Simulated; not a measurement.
# BiAs4Se: from a guess to a relaxed structure, part 3 of 3

The task: take a trial cell of BiAs4Se to zero force and stress.

DFT PBE, scalar-relativistic, plane waves, PAW. Earlier steps stand in the parts before.

### 6 Relaxation repeated from the relaxed cell

input.yaml

```yaml
crystal:
  lattice:
    - [0.0, 4.1234932111, 4.1234932111]
    - [4.1234932111, 0.0, 4.1234932111]
    - [4.1234932111, 4.1234932111, 0.0]
  atoms:
    - { symbol: Bi, position: [0.25, 0.25, 0.25] }
    - { symbol: As, position: [0.6403984873, 0.6403984873, 0.078804538] }
    - { symbol: As, position: [0.6403984873, 0.078804538, 0.6403984873] }
    - { symbol: As, position: [0.078804538, 0.6403984873, 0.6403984873] }
    - { symbol: As, position: [0.6403984873, 0.6403984873, 0.6403984873] }
    - { symbol: Se, position: [0.0, 0.0, 0.0] }
basis:
  ecutwfc: 420
kpoints:
  mp_grid: { grid: [8, 8, 8] }
hamiltonian:
  xc: pbe
scf:
  occupations: { method: gaussian, width: 0.1 }
output:
  forces: true
  stress: true
  eigenvalues: true
relax:
  adjacent_minimum: "off"
  f_tol: 0.01
  max_steps: 80
  cell: { stress_tol: 0.05 }
```

Started as:

```console
$ dft run input.yaml --threads 1 --pin off --max-ram 2560MiB --backend cpu --events-out ev --progress --plain --runs-dir out
```

Output:

```text
Warning: RAYON_NUM_THREADS=1 ignored (pool sized by the plan → 1); use --threads N
Engine: dft, x86_64-unknown-linux-gnu
Pseudopotentials: kind: paw
Pseudopotential: Bi, paw, valence charge 15, recommended cutoff 420 eV (normal), Bi.paw
Pseudopotential: As, paw, valence charge 15, recommended cutoff 420 eV (normal), As.paw
Pseudopotential: Se, paw, valence charge 16, recommended cutoff 420 eV (normal), Se.paw
Functional definition: PBE
  parameter kappa = 0.804
  parameter beta = 0.06672455060314922
  exchange = pbe_x(kappa = kappa, mu = beta*pi^2/3)
  correlation = pbe_c(beta = beta)
Crystal: 6 atoms, lattice volume = 140.225 Å³
Basis set: ecut = 420 eV, 2733 PW (Γ), exchange–correlation on 80×80×80 points (8 copies of the dense FFT grid, shifted against one another)
Bands: 55, of which v1, the nominal top of the filled ones, is band 46 counted from 1 (45 counted from 0)
Symmetry: 24 space group operations
Space group: F-43m (ITA 216), of the structure as read, at distance tolerance 5.2e-5 Å
k-points: 29 of 512 (time reversal used)
Non-local potential: Bi, projectors of the file, l = 0: 2, l = 1: 2, l = 2: 2, l = 3: 2
Non-local potential: As, projectors of the file, l = 0: 2, l = 1: 2, l = 2: 3, l = 3: 1
Non-local potential: Se, projectors of the file, l = 0: 2, l = 1: 2, l = 2: 3, l = 3: 1
PAW form: soft (Blöchl's): semilocal exchange-correlation on the pseudo side does not see the compensation charge
PAW one-centre angular grid: Bi, 590 points (default); XC on 64 Gauss nodes
PAW one-centre angular grid: As, 590 points (default); XC on 64 Gauss nodes
PAW one-centre angular grid: Se, 590 points (default); XC on 64 Gauss nodes
Initial density: superposition of atomic densities (neutral atoms: chi_scale 0, normalization atom), corrected by the library's trained network
Initial wavefunctions: pseudopotential atomic-orbital guess
Functional: x = pbe(κ = 0.804, μ = 0.2195149727645171), c = pbe(β = 0.06672455060314922)
SCF iter   1: F=—  HF=-37287.652356 eV  |F-HF|=—  |Δ(HF+E_count)|=         —  Δρ=3.68e-3  dr2=5.84e-2  ethr=1.77e-3  ⟨swp⟩=7.2  Hψ=6036  notcnv=0
preconditioner: auto → Kerker (q_TF=auto, 2.539 Å⁻¹)  [metal: Δε(μ)=0.038 eV  Ē_g=8.717 eV  σ=0.100 eV  W_gap=0.21  n_scr=50 (ndim 8)  ℏωp=17.5 eV  f_vac=0.000  D(μ)=3.76/eV (n_scr^D=26)]
SCF iter   2: F=—  HF=-37287.644310 eV  |F-HF|=—  |Δ(HF+E_count)|=   8.05e-3  Δρ=1.66e-3  dr2=1.17e-2  ethr=6.42e-5  ⟨swp⟩=1.0  Hψ=1856  notcnv=0
SCF iter   3: F=—  HF=-37287.642817 eV  |F-HF|=—  |Δ(HF+E_count)|=   1.49e-3  Δρ=7.52e-4  dr2=2.09e-3  ethr=1.29e-5  ⟨swp⟩=2.8  Hψ=2875  notcnv=0
SCF iter   4: F=—  HF=-37287.642492 eV  |F-HF|=—  |Δ(HF+E_count)|=   3.25e-4  Δρ=3.91e-4  dr2=4.44e-4  ethr=2.29e-6  ⟨swp⟩=3.0  Hψ=2978  notcnv=0
SCF iter   5: F=—  HF=-37287.642421 eV  |F-HF|=—  |Δ(HF+E_count)|=   7.08e-5  Δρ=1.01e-4  dr2=2.34e-5  ethr=4.88e-7  ⟨swp⟩=2.0  Hψ=1846  notcnv=0
SCF iter   6: F=—  HF=-37287.642411 eV  |F-HF|=—  |Δ(HF+E_count)|=   1.02e-5  Δρ=3.78e-5  dr2=1.89e-6  ethr=2.57e-8  ⟨swp⟩=2.0  Hψ=2876  notcnv=0
SCF iter   7: F=—  HF=-37287.642411 eV  |F-HF|=—  |Δ(HF+E_count)|=   3.02e-7  Δρ=1.11e-5  dr2=3.18e-7  ethr=2.08e-9  ⟨swp⟩=2.0  Hψ=2875  notcnv=0
SCF iter   8: F=-37287.642411 eV  HF=-37287.642411 eV  |F-HF|=7.07e-8  |Δ(HF+E_count)|=   1.11e-7  Δρ=4.30e-6  dr2=6.49e-8  ethr=1.10e-10  ⟨swp⟩=9.8  Hψ=6717  notcnv=0
SCF 1 converged in 8 iterations: F = -37287.642411 eV  dr2 = 6.49e-8
relax step   1: F+E_penalty+E_count = -37287.64241101 eV  Δ(F+E_penalty+E_count) = +0.000e0 eV  max|allowed force component| = 3.629e-3 eV/Å  Δτ_max = 0.0000 Å  P = +0.037 GPa  Ω = 140.225 Å³  (8 SCF iters, dr2 threshold 1.00e-7 eV, accepted)
Initial density: handed on by an earlier stage of this run
Initial wavefunctions: pseudopotential atomic-orbital guess (no wavefunctions were taken with the density)
iter 1 solved again at ethr=1.22e-7 eV; its pass at ethr=3.10e-3 eV (dr2=1.11e-4 eV) is discarded
SCF iter   1: F=—  HF=-37287.642417 eV  |F-HF|=—  |Δ(HF+E_count)|=         —  Δρ=4.57e-6  dr2=6.45e-8  ethr=1.22e-7  ⟨swp⟩=3.1  Hψ=9698  notcnv=0
preconditioner: auto → Kerker (q_TF=auto, 2.539 Å⁻¹)  [metal: Δε(μ)=0.062 eV  Ē_g=8.697 eV  σ=0.100 eV  W_gap=0.31  n_scr=50 (ndim 8)  ℏωp=17.5 eV  f_vac=0.000  D(μ)=4.02/eV (n_scr^D=26)]
SCF iter   2: F=—  HF=-37287.642411 eV  |F-HF|=—  |Δ(HF+E_count)|=   5.46e-6  Δρ=2.63e-6  dr2=2.91e-8  ethr=7.09e-11  ⟨swp⟩=2.9  Hψ=3932  notcnv=0
SCF iter   3: F=—  HF=-37287.642411 eV  |F-HF|=—  |Δ(HF+E_count)|=   2.69e-9  Δρ=1.68e-6  dr2=1.24e-8  ethr=3.19e-11  ⟨swp⟩=1.0  Hψ=1595  notcnv=0
SCF iter   4: F=—  HF=-37287.642411 eV  |F-HF|=—  |Δ(HF+E_count)|=   1.95e-9  Δρ=3.38e-7  dr2=4.18e-10  ethr=1.36e-11  ⟨swp⟩=2.0  Hψ=1890  notcnv=0
iter 5 did not close the SCF: its close was put off for the readings that it lacked (scf_convergence_deferred on its scf_iter line)
SCF iter   5: F=-37287.642411 eV  HF=-37287.642411 eV  |F-HF|=3.64e-11  |Δ(HF+E_count)|=  1.60e-10  Δρ=1.50e-7  dr2=4.29e-11  ethr=1.00e-12  ⟨swp⟩=2.0  Hψ=2907  notcnv=0
SCF iter   6: F=-37287.642411 eV  HF=-37287.642411 eV  |F-HF|=7.28e-12  |Δ(HF+E_count)|=  7.28e-12  Δρ=6.88e-8  dr2=8.18e-12  ethr=1.00e-12  ⟨swp⟩=3.1  Hψ=5795  notcnv=0
SCF 2 converged in 6 iterations: F = -37287.642411 eV  dr2 = 8.18e-12
relax step   2: F+E_penalty+E_count = -37287.64241106 eV  Δ(F+E_penalty+E_count) = -4.713e-8 eV  max|allowed force component| = 3.640e-3 eV/Å  Δτ_max = 0.0000 Å  P = +0.037 GPa  Ω = 140.225 Å³  stress off target by 3.70e-2 GPa  SCF on the basis re-selected at this cell (its energy is not comparable with the rows above)  (6 SCF iters)
basis re-selected at this cell: Δ(F+E_penalty+E_count) = -4.713e-8 eV, ΔP = -0.000 GPa vs the last step (what re-selecting the basis moved, of the pressure what is left beyond the Pulay correction that the steps carried, after the strain that the cell walked since its last selection, with what the two solves' SCF thresholds leave and, on support functions, any second-order correction that the steps lacked; it is no measure of the basis error at this ecutwfc). This SCF's stress stands 3.70e-2 GPa from its target on what of the cell is left free (relax.cell.stress_tol is 5.00e-2 GPa) and its largest allowed force component is 3.64e-3 eV/Å (relax.f_tol is 1.00e-2 eV/Å): within both
SCF converged after 6 iterations
Free energy (F): -37287.642411 eV
Harris-Foulkes:  -37287.642411 eV  (|F-HF|=7.28e-12)
Internal energy: -37287.622296 eV  (E = F + TS)
E sigma→0 (E₀):  -37287.632354 eV
Entropy (-TS):   -0.020115 eV (-3.352 meV/atom)
Fermi energy:    10.512567 eV
--- Per-component energies (eV) ---
  E_band       = -1379.746297
  E_kinetic    = 825.394761
  E_local      = -10540.209571  (includes V_loc(G=0)·N_el)
  E_nonlocal   = -2717.896179
  E_hartree    = 5371.798183
  E_xc         = -570.887128
  E_vxc        = -557.010021  (∫ρ·V_xc dr)
  E_paw        = -19911.426107  (= ΣΔE_a)
  E_vpaw       = 866.379228  (= ΣTr[D̂ρ^β])
  E_aug_tail   = -0.000972  (compensation charges beyond the density's cutoff)
  E_ewald      = -9744.395285
  E_smearing   = -0.020115  (= −TS)
  E_closure    = 0.000000  (closes the sum)
  Σ components = -37287.642411   (vs F -37287.642411, Δ=0.00e0)
--- Forces (eV/Å), atoms counted from 1 ---
  atom   1  Bi    -0.00000000     0.00000000     0.00000000
  atom   2  As     0.00364006     0.00364006    -0.00364006
  atom   3  As     0.00364006    -0.00364006     0.00364006
  atom   4  As    -0.00364006     0.00364006     0.00364006
  atom   5  As    -0.00364006    -0.00364006    -0.00364006
  atom   6  Se    -0.00000000    -0.00000000    -0.00000000
  max |Σ_I F_I| component: 3.64e-17 eV/Å
--- Stress (GPa, compression-positive) ---
        0.036996      -0.000000       0.000000
       -0.000000       0.036996      -0.000000
        0.000000      -0.000000       0.036996
  P = ⅓ Tr σ = 0.0370 GPa (0.370 kbar)
--- Band table (eV; the first three rows and the last of 29) ---
  k-point 0: bands = ["-36.7028", "-36.7028", "-36.7028", "-36.7024", "-36.7024", "-25.6686", "-25.6425", "-25.6425", "-25.6419", "-25.6419", "-25.6419", "-25.6003", "-25.6003", "-25.6003", "-25.5790", "-25.5790", "-25.5790", "-25.5762", "-25.5762", "-25.5657", "-25.5657", "-25.5657", "-25.5398", "-25.5398", "-25.5398", "-13.0124", "-13.0124", "-13.0088", "-13.0088", "-13.0088", "-4.3744", "-1.1985", "0.0078", "1.0290", "1.0290", "1.0290", "4.5268", "5.7353", "5.7353", "5.7353", "7.7518", "7.7518", "8.1242", "8.1242", "8.1242", "11.8915", "11.8915", "11.8915", "13.8604", "13.8604", "13.8604", "16.1982", "16.2422", "16.2422", "16.2422"]
  k-point 1: bands = ["-36.7028", "-36.7028", "-36.7028", "-36.7024", "-36.7024", "-25.6680", "-25.6422", "-25.6422", "-25.6416", "-25.6412", "-25.6412", "-25.6003", "-25.6001", "-25.6001", "-25.5791", "-25.5791", "-25.5790", "-25.5763", "-25.5763", "-25.5665", "-25.5658", "-25.5658", "-25.5406", "-25.5406", "-25.5398", "-13.0124", "-13.0124", "-13.0088", "-13.0087", "-13.0087", "-4.3092", "-1.2643", "-0.1417", "0.9744", "1.0087", "1.0087", "4.6034", "5.8184", "5.8184", "6.0342", "7.2833", "7.2833", "8.4871", "8.8082", "8.8082", "11.3360", "11.7889", "11.7889", "13.4763", "13.4763", "13.8780", "15.5032", "16.0838", "16.0838", "16.6355"]
  k-point 2: bands = ["-36.7028", "-36.7028", "-36.7028", "-36.7024", "-36.7024", "-25.6667", "-25.6420", "-25.6420", "-25.6410", "-25.6390", "-25.6390", "-25.6002", "-25.5997", "-25.5997", "-25.5795", "-25.5795", "-25.5790", "-25.5765", "-25.5765", "-25.5684", "-25.5661", "-25.5661", "-25.5426", "-25.5426", "-25.5398", "-13.0125", "-13.0125", "-13.0088", "-13.0086", "-13.0086", "-4.1293", "-1.4723", "-0.4618", "0.8831", "0.9621", "0.9621", "4.7977", "5.8956", "5.8956", "6.8961", "7.1314", "7.1314", "9.1846", "9.6433", "9.6433", "10.4996", "11.3472", "11.3472", "13.0199", "13.0199", "13.9212", "13.9931", "15.7183", "15.7183", "17.2175"]
  k-point 28: bands = ["-36.7028", "-36.7028", "-36.7028", "-36.7024", "-36.7024", "-25.6633", "-25.6400", "-25.6398", "-25.6380", "-25.6367", "-25.6356", "-25.5998", "-25.5989", "-25.5989", "-25.5803", "-25.5802", "-25.5789", "-25.5777", "-25.5766", "-25.5710", "-25.5681", "-25.5671", "-25.5458", "-25.5451", "-25.5440", "-13.0129", "-13.0123", "-13.0087", "-13.0086", "-13.0081", "-3.5793", "-1.7347", "-0.8748", "-0.5678", "0.9465", "1.1222", "5.8143", "6.0883", "7.7295", "7.7393", "8.1581", "8.2770", "8.5724", "9.2462", "9.5043", "10.7678", "11.0423", "11.8151", "12.0632", "12.3560", "12.7942", "12.9498", "13.5993", "13.9099", "17.5002"]
--- Relaxed structure (1 steps of the walk, 1 accepted, 1 SCFs on fresh bases) ---
  F+E_penalty+E_count = -37287.64241106 eV   max|allowed force component| = 3.640e-3 eV/Å   (the final SCF, on the basis selected at the relaxed cell)
  cell:  # Å, volume = 140.2251 Å³
    - [0.0, 4.1234932111, 4.1234932111]
    - [4.1234932111, 0.0, 4.1234932111]
    - [4.1234932111, 4.1234932111, 0.0]
  atoms:
    - { symbol: Bi, position: [0.25, 0.25, 0.25] }
    - { symbol: As, position: [0.640398487325, 0.640398487325, 0.07880453802499998] }
    - { symbol: As, position: [0.640398487325, 0.07880453802499998, 0.6403984873249999] }
    - { symbol: As, position: [0.07880453802499998, 0.640398487325, 0.6403984873249999] }
    - { symbol: As, position: [0.640398487325, 0.640398487325, 0.640398487325] }
    - { symbol: Se, position: [1.445602896755045e-17, 1.445602896755045e-17, 1.445602896755045e-17] }
```

Run time: 76 s. Hardware: 1 thread of Intel Xeon at 2.50GHz (Skylake/Cascade Lake), shared host; peak memory 0.52 GiB.

Step by step:

| step | energy from step 1 (eV/cell) | largest force component (eV/Å) | pressure (GPa) | volume (Å³) |
| --- | --- | --- | --- | --- |
| 1 | 0.0000 | 0.0036 | 0.04 | 140.23 |
| 2 | 0.0000 | 0.0036 | 0.04 | 140.23 |

Step 1 is the start. Step 2 repeats the geometry before it on a plane-wave basis chosen anew for that cell, so its energy need not be comparable with the rows above.

Lengths and angles in the start's conventional setting:

|  | before | after | change |
| --- | --- | --- | --- |
| a (Å) | 8.247 | 8.247 | 0.0 % |
| b (Å) | 8.247 | 8.247 | 0.0 % |
| c (Å) | 8.247 | 8.247 | 0.0 % |
| volume (Å³/atom) | 23.37 | 23.37 | 0.0 % |
| shortest distance (Å) | 2.557 | 2.557 | 0.0 % |
| space group (0.01 Å) | F-43m | F-43m | same |

The run keeps the 24 symmetry operations of the start, so it could not have lowered the symmetry.

### 7 Outcome

The summary covers parts 1 to 3. Changes of volume or cell count from the first structure of part 1.

| quantity | value |
| --- | --- |
| symmetry at the end (tolerance 0.05 Å) | space group F-43m (No. 216) |
| conventional cell | a = 8.247 Å, b = 8.247 Å, c = 8.247 Å, α = 90.00°, β = 90.00°, γ = 90.00° |
| volume | 23.37 Å³/atom |
| energy over the elements | +0.42 eV/atom |
| gap on the mesh | none (metal) |

The space group F-43m (No. 216) is kept, and the volume per atom shrinks by 8.6 % from the first guess. The formation energy is positive, so the separate elements lie lower. No finished test with a distortion of lower symmetry is shown, so the end may be a saddle point. The runs treat Bi without spin-orbit coupling. Spin polarisation is off in the runs that give these values; a magnetic solution could lie lower.
